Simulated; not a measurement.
# CrI3: magnetic states

The task, for CrI3: compare magnetic states; the runs are relaxing cell and atoms, phonons and single point.

Method: DFT PBE+D3(BJ), scalar-relativistic, plane waves, PAW.

**Experimental background.**

Rhombohedral CrI₃ is the low-temperature form of this layered van der Waals magnet. In the bulk it orders ferromagnetically both within and between the layers, below a critical temperature of about 61 K quoted from earlier work [1]. Magnetization measurements on single crystals, with the field applied in and out of plane, also show ferromagnetic behaviour, and the curve taken at the lowest field, 0.1 T, gives a Curie temperature of 60 K [2]. The two temperatures are kept side by side; a difference of 1 K is small for a transition that an applied field broadens.

Polarization-resolved Raman scattering from freshly cleaved bulk crystals at 5 K shows a weak peak at 103 cm⁻¹ and a strong one at 107 cm⁻¹. Their intensities do not change with the polarization angle of the incident light, which identifies them as Eg modes of the rhombohedral structure [1].

Both modes were measured well below the Curie temperature, so the matching calculation is one for the ferromagnetic state. Thermal shifts are negligible at 5 K, but a harmonic calculation still leaves out the zero-point anharmonic shift, which should be small for these low-frequency modes.

Sources

[1] "Low-temperature monoclinic layer stacking in atomically thin CrI$_3$ crystals" (2019, arXiv:1908.09607)
[2] "Raman fingerprint of two terahertz spin wave branches in a two-dimensional honeycomb Ising ferromagnet" (2018, arXiv:1808.00168)

Compared below:

From “Low-temperature monoclinic layer stacking in atomically thin CrI3 crystals”, 2019, arxiv:1908.09607, for a bulk crystal of CrI3 at 5 K: Raman line 103 cm⁻¹.

The runs below are set against these values where they give the same quantity.

## Step 1: The starting structure

Symmetry: R-3, No. 148, trigonal system. The conventional cell has a = 6.867 Å, b = 6.867 Å, c = 19.807 Å, α = 90.00°, β = 90.00°, γ = 120.00°. Cr (site symmetry 3) has 6 I at 2.73 Å as nearest neighbours. Around I (site symmetry 1) lie 2 Cr at 2.73 Å.

Coordinates:

```xyz
8
Lattice="3.4335 1.9823 6.6023 -3.4335 1.9823 6.6023 0.0000 -3.9647 6.6023" Properties=species:S:1:pos:R:3 pbc="T T T"
Cr    0.0000    0.0000    6.6023
Cr    0.0000    0.0000   13.2047
I     1.0301    1.9823    8.1671
I    -2.2318   -0.0991    8.1671
I     1.2017   -1.8832    8.1671
I    -1.0300   -1.9823   11.6399
I     2.2318    0.0991   11.6399
I    -1.2017    1.8832   11.6399
```

## Step 2: Relaxing cell and atoms: CrI3, total moment held at 6 μB

Contents of input.yaml:

```yaml
crystal:
  lattice:
    - [3.4335, 1.9823321493, 6.6023333333]
    - [-3.4335, 1.9823321493, 6.6023333333]
    - [0.0, -3.9646642985, 6.6023333333]
  atoms:
    - { symbol: Cr, position: [0.3333333333, 0.3333333333, 0.3333333333], spin: 3.0 }
    - { symbol: Cr, position: [0.6666666667, 0.6666666667, 0.6666666667], spin: 3.0 }
    - { symbol: I, position: [0.729, 0.429, 0.079] }
    - { symbol: I, position: [0.079, 0.729, 0.429] }
    - { symbol: I, position: [0.429, 0.079, 0.729] }
    - { symbol: I, position: [0.271, 0.571, 0.921] }
    - { symbol: I, position: [0.921, 0.271, 0.571] }
    - { symbol: I, position: [0.571, 0.921, 0.271] }
magnetization:
  spin_polarized: true
  initial_magnetization: 6
  spin_locking: { lock_magnetization: hard }
scf:
  occupations: { method: fixed }
output:
  forces: true
  stress: true
  populations: true
  write_density: true
  write_potential: true
  elf: true
  volumetric_format: npy
hamiltonian:
  dispersion: d3bj
  xc: pbe
relax:
  f_tol: 0.004
  cell: { stress_tol: 0.03 }
kpoints:
  mp_grid: { grid: [5, 5, 5] }
```

Started as:

```sh
$ dft run input.yaml --threads 4 --pin off --max-ram 9216MiB --backend cpu --events-out ev --progress --plain --runs-dir out
```

The program printed:

```text
Warning: RAYON_NUM_THREADS=4 ignored (pool sized by the plan → 4); use --threads N
Engine: dft, x86_64-unknown-linux-gnu
Pseudopotentials: kind: paw
Pseudopotential: Cr, paw, valence charge 14, recommended cutoff 420 eV (normal), Cr.paw
Pseudopotential: I, paw, valence charge 17, recommended cutoff 420 eV (normal), I.paw
Functional definition: PBE
  parameter kappa = 0.804
  parameter beta = 0.06672455060314922
  exchange = pbe_x(kappa = kappa, mu = beta*pi^2/3)
  correlation = pbe_c(beta = beta)
Crystal: 8 atoms, lattice volume = 269.626 Å³
Basis set: ecut = 420 eV, 5255 PW (Γ), exchange–correlation on 108×108×108 points (8 copies of the dense FFT grid, shifted against one another)
Bands: 82, of which v1, the nominal top of the filled ones, is band 65 counted from 1 (64 counted from 0)
Symmetry: 6 space group operations
Space group: R-3 (ITA 148), of the structure as read, at distance tolerance 6.5e-5 Å
Magnetic group: BNS 148.17 (UNI 1247), of the structure as read, at distance tolerance 6.5e-5 Å
k-points: 23 of 125
Non-local potential: Cr, projectors of the file, l = 0: 3, l = 1: 2, l = 2: 3, l = 3: 1
Non-local potential: I, projectors of the file, l = 0: 2, l = 1: 2, l = 2: 2, l = 3: 2
PAW form: soft (Blöchl's): semilocal exchange-correlation on the pseudo side does not see the compensation charge
PAW one-centre angular grid: Cr, 590 points (default); XC on 64 Gauss nodes
PAW one-centre angular grid: I, 590 points (default); XC on 64 Gauss nodes
Initial density: superposition of atomic densities (chi_scale 0.1, normalization cell, long waves kept (reshape's long-wave potential 0.08 eV rms))
Starting moments: Σ|m| = 6 μB on 2 of 8 sites
Initial wavefunctions: pseudopotential atomic-orbital guess
Functional: x = pbe(κ = 0.804, μ = 0.2195149727645171), c = pbe(β = 0.06672455060314922)
SCF iter   1: F=—  HF=-51840.860190 eV  |F-HF|=—  |Δ(HF+E_count)|=         —  Δρ=3.30e-2 (↑3.02e-2 ↓3.30e-2)  dr2=2.49e1  dr2_m=3.07e-1  M=6.000 μB ∫|m|=6.978 μB  β_m=0.30  ethr=3.10e-3  ⟨swp⟩=5.0  Hψ=11353  notcnv=0  defer=487
preconditioner: auto → Resta (q_TF=auto, 2.416 Å⁻¹)  ε∞=4.6  [insulator: Δε(μ)=0.272 eV  Ē_g=8.699 eV  n_scr=58 (ndim 8)  ℏωp=16.6 eV  f_vac=0.072  ε∞_Penn≈4.6]
spin=Collinear: Resta preconditioning applied to the charge; magnetization (m = ρ↑ − ρ↓) channel mixes plain (no charge-response kernel on spin).
SCF iter   2: F=—  HF=-51839.588827 eV  |F-HF|=—  |Δ(HF+E_count)|=    1.27e0  Δρ=3.71e-2 (↑3.71e-2 ↓1.52e-2)  dr2=5.58e0  dr2_m=5.58e-1  M=6.000 μB ∫|m|=6.736 μB  β_m=0.27  ethr=3.10e-3  ⟨swp⟩=3.8  Hψ=6426  notcnv=0  defer=624
SCF iter   3: F=—  HF=-51839.026620 eV  |F-HF|=—  |Δ(HF+E_count)|=   5.62e-1  Δρ=1.60e-2 (↑1.60e-2 ↓9.15e-3)  dr2=1.21e0  dr2_m=1.92e-1  M=6.000 μB ∫|m|=7.023 μB  β_m=0.31  ethr=3.10e-3  ⟨swp⟩=2.8  Hψ=4471  notcnv=0  defer=645
SCF iter   4: F=—  HF=-51839.145827 eV  |F-HF|=—  |Δ(HF+E_count)|=   1.19e-1  Δρ=6.49e-3 (↑6.49e-3 ↓5.06e-3)  dr2=4.20e-1  dr2_m=4.19e-2  M=6.000 μB ∫|m|=7.185 μB  β_m=0.51  ethr=9.29e-4  ⟨swp⟩=2.0  Hψ=4868  notcnv=0  defer=618
SCF iter   5: F=—  HF=-51839.202450 eV  |F-HF|=—  |Δ(HF+E_count)|=   5.66e-2  Δρ=2.81e-3 (↑2.81e-3 ↓7.63e-4)  dr2=4.35e-2  dr2_m=3.47e-3  M=6.000 μB ∫|m|=7.203 μB  β_m=0.70  ethr=3.23e-4  ⟨swp⟩=3.1  Hψ=5110  notcnv=0  defer=683
SCF iter   6: F=—  HF=-51839.202168 eV  |F-HF|=—  |Δ(HF+E_count)|=   2.83e-4  Δρ=8.04e-4 (↑7.07e-4 ↓8.04e-4)  dr2=8.69e-3  dr2_m=1.26e-5  M=6.000 μB ∫|m|=7.220 μB  β_m=0.85  ethr=3.35e-5  ⟨swp⟩=2.9  Hψ=4587  notcnv=0  defer=689
SCF iter   7: F=—  HF=-51839.202251 eV  |F-HF|=—  |Δ(HF+E_count)|=   8.31e-5  Δρ=4.29e-4 (↑3.19e-4 ↓4.29e-4)  dr2=2.39e-3  dr2_m=1.12e-5  M=6.000 μB ∫|m|=7.209 μB  β_m=0.87  ethr=6.69e-6  ⟨swp⟩=2.0  Hψ=3473  notcnv=0  defer=690
SCF iter   8: F=—  HF=-51839.202203 eV  |F-HF|=—  |Δ(HF+E_count)|=   4.77e-5  Δρ=1.55e-4 (↑5.62e-5 ↓1.55e-4)  dr2=1.99e-4  dr2_m=7.35e-6  M=6.000 μB ∫|m|=7.201 μB  β_m=0.86  ethr=1.84e-6  ⟨swp⟩=2.0  Hψ=3600  notcnv=0  defer=690
SCF iter   9: F=—  HF=-51839.202207 eV  |F-HF|=—  |Δ(HF+E_count)|=   3.62e-6  Δρ=6.04e-5 (↑1.51e-5 ↓6.04e-5)  dr2=1.68e-5  dr2_m=2.57e-6  M=6.000 μB ∫|m|=7.198 μB  β_m=0.93  ethr=1.53e-7  ⟨swp⟩=1.5  Hψ=3819  notcnv=0  defer=647
SCF iter  10: F=—  HF=-51839.202128 eV  |F-HF|=—  |Δ(HF+E_count)|=   7.82e-5  Δρ=8.65e-6 (↑8.65e-6 ↓7.98e-6)  dr2=8.58e-8  dr2_m=1.55e-7  M=6.000 μB ∫|m|=7.196 μB  β_m=0.96  ethr=7.69e-11  ⟨swp⟩=8.1  Hψ=23954  notcnv=0
SCF iter  11: F=-51839.202129 eV  HF=-51839.202129 eV  |F-HF|=5.38e-9  |Δ(HF+E_count)|=   1.53e-7  Δρ=1.59e-6 (↑1.11e-6 ↓1.59e-6)  dr2=1.91e-8  dr2_m=7.68e-10  M=6.000 μB ∫|m|=7.196 μB  ethr=6.60e-11  ⟨swp⟩=8.2  Hψ=19624  notcnv=0
SCF 1 converged in 11 iterations: F = -51839.202129 eV  dr2 = 1.91e-8
relax step   1: F+E_penalty+E_count = -51839.20212856 eV  Δ(F+E_penalty+E_count) = +0.000e0 eV  max|allowed force component| = 7.282e-2 eV/Å  Δτ_max = 0.0000 Å  P = -0.745 GPa  Ω = 269.626 Å³  (11 SCF iters, dr2 threshold 1.00e-7 eV, accepted)
[... 16 lines left out ...]
relax step   2: F+E_penalty+E_count = -51839.21685429 eV  Δ(F+E_penalty+E_count) = -1.473e-2 eV  max|allowed force component| = 4.511e-2 eV/Å  Δτ_max = 0.0276 Å  P = +0.178 GPa  Ω = 259.968 Å³  energy of the carried Pulay correction = +1.392e-3 eV  (7 SCF iters, dr2 threshold 8.00e-7 eV, accepted)
[... 12 lines left out ...]
relax step   3: F+E_penalty+E_count = -51839.21934837 eV  Δ(F+E_penalty+E_count) = -2.494e-3 eV  max|allowed force component| = 9.790e-3 eV/Å  Δτ_max = 0.0122 Å  P = +0.017 GPa  Ω = 261.706 Å³  energy of the carried Pulay correction = +1.138e-3 eV  (6 SCF iters, dr2 threshold 1.85e-7 eV, accepted)
[... 12 lines left out ...]
relax step   4: F+E_penalty+E_count = -51839.21952424 eV  Δ(F+E_penalty+E_count) = -1.759e-4 eV  max|allowed force component| = 1.946e-3 eV/Å  Δτ_max = 0.0041 Å  P = -0.005 GPa  Ω = 261.416 Å³  energy of the carried Pulay correction = +1.180e-3 eV  (7 SCF iters, dr2 threshold 5.99e-9 eV, accepted)
[... 13 lines left out ...]
relax step   5: F+E_penalty+E_count = -51839.21836549 eV  Δ(F+E_penalty+E_count) = +1.159e-3 eV  max|allowed force component| = 1.892e-3 eV/Å  Δτ_max = 0.0000 Å  P = -0.006 GPa  Ω = 261.416 Å³  stress off target by 9.19e-3 GPa  SCF on the basis re-selected at this cell (its energy is not comparable with the rows above)  (7 SCF iters)
basis re-selected at this cell: Δ(F+E_penalty+E_count) = +1.159e-3 eV, ΔP = -0.000 GPa vs the last step (what re-selecting the basis moved, of the pressure what is left beyond the Pulay correction that the steps carried, after the strain that the cell walked since its last selection, with what the two solves' SCF thresholds leave and, on support functions, any second-order correction that the steps lacked; it is no measure of the basis error at this ecutwfc). This SCF's stress stands 9.19e-3 GPa from its target on what of the cell is left free (relax.cell.stress_tol is 3.00e-2 GPa) and its largest allowed force component is 1.89e-3 eV/Å (relax.f_tol is 4.00e-3 eV/Å): within both
SCF converged after 7 iterations
Stability checked in part: among states of this total moment the steps that led to this state did not find it unstable. No probe was made; neither looks for a lower state of another moment (fixed_total_moment; see scf.lower_state_search)
Magnetization: 6.0000 μB (68.0000 up, 62.0000 down)
Absolute magnetization: 7.1311 μB (∫|ρ↑−ρ↓|, with the PAW one-centre terms)
Spin contamination: 0.2001 ħ² per cell (⟨S²⟩ above its minimum at these occupations)
Per-site moments (μB) at R_I (Å): [(2.923426063908147, 1.1183282101276923), (2.9234260639081473, 1.1183282101276932), (-0.04849704923469918, 1.118328210127694), (-0.048497049234699025, 1.1183282101276932), (-0.04849704923469875, 1.1183282101276932), (-0.04849704923469857, 1.1183282101276923), (-0.0484970492346988, 1.1183282101276926), (-0.04849704923469861, 1.1183282101276923)]
Free energy (F): -51839.218365 eV
Harris-Foulkes:  -51839.218365 eV  (|F-HF|=2.91e-11)
Internal energy: -51839.218365 eV  (E = F + TS)
E sigma→0 (E₀):  -51839.218365 eV
Fermi energy:    7.065320 (↑ 7.065320, ↓ 6.912872) eV
--- Per-component energies (eV) ---
  E_band       = -2777.363202
  E_kinetic    = 1815.519241
  E_local      = -16426.078953  (includes V_loc(G=0)·N_el)
  E_nonlocal   = -379.831534
  E_hartree    = 8159.767320
  E_xc         = -1044.325884
  E_vxc        = -1123.226815  (∫ρ·V_xc dr)
  E_paw        = -31292.188682  (= ΣΔE_a)
  E_vpaw       = -2983.280383  (= ΣTr[D̂ρ^β])
  E_aug_tail   = 0.000565  (compensation charges beyond the density's cutoff)
  E_ewald      = -12669.077400
  E_disp       = -3.003039  (pairwise vdW)
  E_smearing   = -0.000000  (= −TS)
  E_closure    = -0.000000  (closes the sum)
  Σ components = -51839.218365   (vs F -51839.218365, Δ=0.00e0)
--- Forces (eV/Å), atoms counted from 1 ---
  atom   1  Cr     0.00000000    -0.00000000    -0.00099945
  atom   2  Cr    -0.00000000     0.00000000     0.00099945
  atom   3  I      0.00070833     0.00057219    -0.00189155
  atom   4  I     -0.00084970     0.00032733    -0.00189155
  atom   5  I      0.00014137    -0.00089953    -0.00189155
  atom   6  I     -0.00070833    -0.00057219     0.00189155
  atom   7  I      0.00084970    -0.00032733     0.00189155
  atom   8  I     -0.00014137     0.00089953     0.00189155
  max |Σ_I F_I| component: 3.25e-19 eV/Å
--- Stress (GPa, compression-positive) ---
       -0.003684      -0.000000       0.000000
        0.000000      -0.003684      -0.000000
       -0.000000      -0.000000      -0.009192
  P = ⅓ Tr σ = -0.0055 GPa (-0.055 kbar)
--- Band table (eV; the first three rows and the last of 46) ---
  k-point 0 ↑: bands = ["-65.5102", "-65.5100", "-37.4591", "-37.4575", "-37.4575", "-37.4491", "-37.4491", "-37.4463", "-37.4416", "-37.4415", "-37.4414", "-37.4414", "-37.4398", "-37.4398", "-37.3550", "-37.3550", "-37.3546", "-37.3543", "-37.3542", "-37.3542", "-37.3393", "-37.3393", "-37.3391", "-37.3390", "-37.3382", "-37.3382", "-37.3228", "-37.3228", "-37.3223", "-37.3182", "-37.3182", "-37.3176", "-36.8613", "-36.8577", "-36.8577", "-36.8535", "-36.8499", "-36.8499", "-6.0421", "-4.9903", "-4.8094", "-4.8094", "-4.7400", "-4.7400", "2.3958", "2.5008", "3.3216", "3.3216", "3.4188", "3.4188", "3.7550", "4.3486", "4.4268", "4.4268", "4.8021", "4.8021", "5.0471", "5.8062", "5.8062", "5.9707", "6.2371", "6.2963", "6.2963", "6.6477", "6.6477", "6.9581", "7.0366", "7.0366", "8.4550", "8.4550", "8.6997", "8.6997", "12.0146", "12.1249", "12.5162", "13.4295", "13.5303", "13.5303", "13.6405", "13.6405", "14.9937", "15.2234"]
[... 3 lines left out ...]
--- Relaxed structure (4 steps of the walk, 4 accepted, 1 SCFs on fresh bases) ---
  F+E_penalty+E_count = -51839.21836549 eV   max|allowed force component| = 1.892e-3 eV/Å   (the final SCF, on the basis selected at the relaxed cell)
  cell:  # Å, volume = 261.4155 Å³
    - [3.409060863385175, 1.9682222071756408, 6.4933863946089785]
    - [-3.409060863385175, 1.9682222071756408, 6.4933863946089785]
    - [1.0865651210729881e-18, -3.936444414302106, 6.493386394623884]
  atoms:
    - { symbol: Cr, position: [0.3338624453294441, 0.3338624453294441, 0.3338624453294441] }
    - { symbol: Cr, position: [0.6661375546705557, 0.6661375546705557, 0.6661375546705558] }
    - { symbol: I, position: [0.7317635218001495, 0.429404373114441, 0.07827052620073244] }
    - { symbol: I, position: [0.07827052620073227, 0.7317635218001491, 0.4294043731144409] }
    - { symbol: I, position: [0.4294043731144408, 0.07827052620073216, 0.7317635218001493] }
    - { symbol: I, position: [0.26823647819985075, 0.5705956268855592, 0.9217294737992678] }
    - { symbol: I, position: [0.9217294737992677, 0.26823647819985086, 0.5705956268855592] }
    - { symbol: I, position: [0.5705956268855591, 0.9217294737992678, 0.26823647819985086] }
--- Löwdin populations: 8 sites ---
  site symbol       q [e]    m [muB]
     0     Cr     13.4203     3.1560
     1     Cr     13.4203     3.1560
     2      I     17.1188    -0.0664
     3      I     17.1188    -0.0664
     4      I     17.1188    -0.0664
     5      I     17.1188    -0.0664
     6      I     17.1188    -0.0664
     7      I     17.1188    -0.0664
  spilling = 0.003438 (of n_electrons = 130.000000)
```

Wall time 55 s (4 threads of Intel Xeon Platinum 8488C (Sapphire Rapids), shared host); peak memory 1.4 GiB.

Relaxation path:

```
step  energy from step 1 (eV/cell)  largest force component (eV/Å)  pressure (GPa)  volume (Å³)
   1                        0.0000                          0.0728           -0.74       269.63
   2                       -0.0147                          0.0451            0.18       259.97
   3                       -0.0172                          0.0098            0.02       261.71
   4                       -0.0174                          0.0019           -0.01       261.42
   5                       -0.0162                          0.0019           -0.01       261.42
```

Step 1 is the start. Step 5 repeats the geometry before it on a plane-wave basis chosen anew for that cell, so its energy need not be comparable with the rows above.

Lengths and angles in the start's conventional setting:

|  | before | after | change |
| --- | --- | --- | --- |
| a (Å) | 6.867 | 6.818 | -0.7 % |
| b (Å) | 6.867 | 6.818 | -0.7 % |
| c (Å) | 19.807 | 19.480 | -1.7 % |
| volume (Å³/atom) | 33.70 | 32.68 | -3.0 % |
| shortest distance (Å) | 2.727 | 2.711 | -0.6 % |
| space group (0.01 Å) | R-3 | R-3 | same |

The run keeps the 6 symmetry operations of the start, so it could not have lowered the symmetry.

Site by site:

```csv
atom,moment in the atom's sphere (μB),Löwdin electrons
Cr1,2.92,13.42
Cr2,2.92,13.42
I3,-0.05,17.12
I4,-0.05,17.12
I5,-0.05,17.12
I6,-0.05,17.12
I7,-0.05,17.12
I8,-0.05,17.12
```

The Löwdin counts miss 0.45 of the 130 electrons, which the atomic orbitals do not span, so they are no charges.

The maps below are laid out on this run's own conventional cell (a, b, c = 6.818, 6.818, 19.480 Å).

Density in a lattice plane of the grid's cell (edges 6.82 and 19.48 Å, at 0.000 of the third edge), which holds Cr and I.

Values in e/Å³, 12 rows by 6 columns:
```
 0.02  0.04  0.03  0.61 17.36  0.35
 0.01  0.03  0.08  0.05  0.08  0.02
 0.08  0.57 17.12  0.35  0.03  0.09
21.18  0.25  0.14  0.08  0.14  0.24
 0.08  0.09  0.03  0.37 17.35  0.55
 0.01  0.03  0.08  0.04  0.08  0.03
 0.08  0.55 17.35  0.37  0.03  0.09
21.18  0.24  0.14  0.08  0.14  0.25
 0.08  0.09  0.03  0.35 17.12  0.57
 0.01  0.02  0.08  0.05  0.08  0.03
 0.02  0.35 17.36  0.61  0.03  0.04
 0.01  0.03  0.13  0.12  0.13  0.03
```
Columns run along the first of these edges and rows up along the second, over one cell in 6 and 12 even steps from the bottom left corner. Atoms in the plane (fractional): Cr at (0.00, 0.67), Cr at (0.00, 0.33), I at (0.67, 0.25), I at (0.65, 0.92), I at (0.68, 0.59), I at (0.33, 0.75), I at (0.35, 0.08), I at (0.32, 0.41).

ELF in the same plane.

Values, 12 rows by 6 columns:
```
0.02 0.04 0.03 0.66 0.39 0.80
0.00 0.11 0.41 0.06 0.42 0.04
0.09 0.66 0.38 0.70 0.03 0.12
0.94 0.16 0.42 0.12 0.42 0.15
0.09 0.12 0.03 0.69 0.39 0.67
0.00 0.06 0.41 0.04 0.41 0.06
0.09 0.67 0.39 0.69 0.03 0.12
0.94 0.15 0.42 0.12 0.42 0.16
0.09 0.12 0.03 0.70 0.38 0.66
0.00 0.04 0.42 0.06 0.41 0.11
0.02 0.80 0.39 0.66 0.03 0.04
0.00 0.07 0.42 0.15 0.42 0.07
```
Columns run along the first of these edges and rows up along the second, over one cell in 6 and 12 even steps from the bottom left corner. Atoms in the plane (fractional): Cr at (0.00, 0.67), Cr at (0.00, 0.33), I at (0.67, 0.25), I at (0.65, 0.92), I at (0.68, 0.59), I at (0.33, 0.75), I at (0.35, 0.08), I at (0.32, 0.41).

Both are smooth fields of the valence electrons: close to the nuclei they are not physical.

Spin density (up less down) in a lattice plane of the grid's cell (edges 6.82 and 19.48 Å, at 0.000 of the third edge), which holds Cr and I.

Values in e/Å³, 12 rows by 6 columns:
```
 0.00  0.00  0.00  0.00 -0.01  0.01
 0.00  0.00  0.00  0.00  0.00  0.00
 0.02 -0.01 -0.01 -0.01  0.00  0.00
 4.36  0.09  0.00  0.00  0.00  0.09
 0.02  0.00  0.00 -0.01 -0.01 -0.01
 0.00  0.00  0.00  0.00  0.00  0.00
 0.02 -0.01 -0.01 -0.01  0.00  0.00
 4.36  0.09  0.00  0.00  0.00  0.09
 0.02  0.00  0.00 -0.01 -0.01 -0.01
 0.00  0.00  0.00  0.00  0.00  0.00
 0.00  0.01 -0.01  0.00  0.00  0.00
 0.00  0.00  0.00  0.00  0.00  0.00
```
Columns run along the first of these edges and rows up along the second, over one cell in 6 and 12 even steps from the bottom left corner. Atoms in the plane (fractional): Cr at (0.00, 0.67), Cr at (0.00, 0.33), I at (0.67, 0.25), I at (0.65, 0.92), I at (0.68, 0.59), I at (0.33, 0.75), I at (0.35, 0.08), I at (0.32, 0.41).

Outside the cores ELF peaks at 0.83 beside I, off the lines to its neighbours, 1.3 Å from I; 0.76 on the I–Cr line, 1.2 Å from I.

(Part 1 of 3 ends here.)
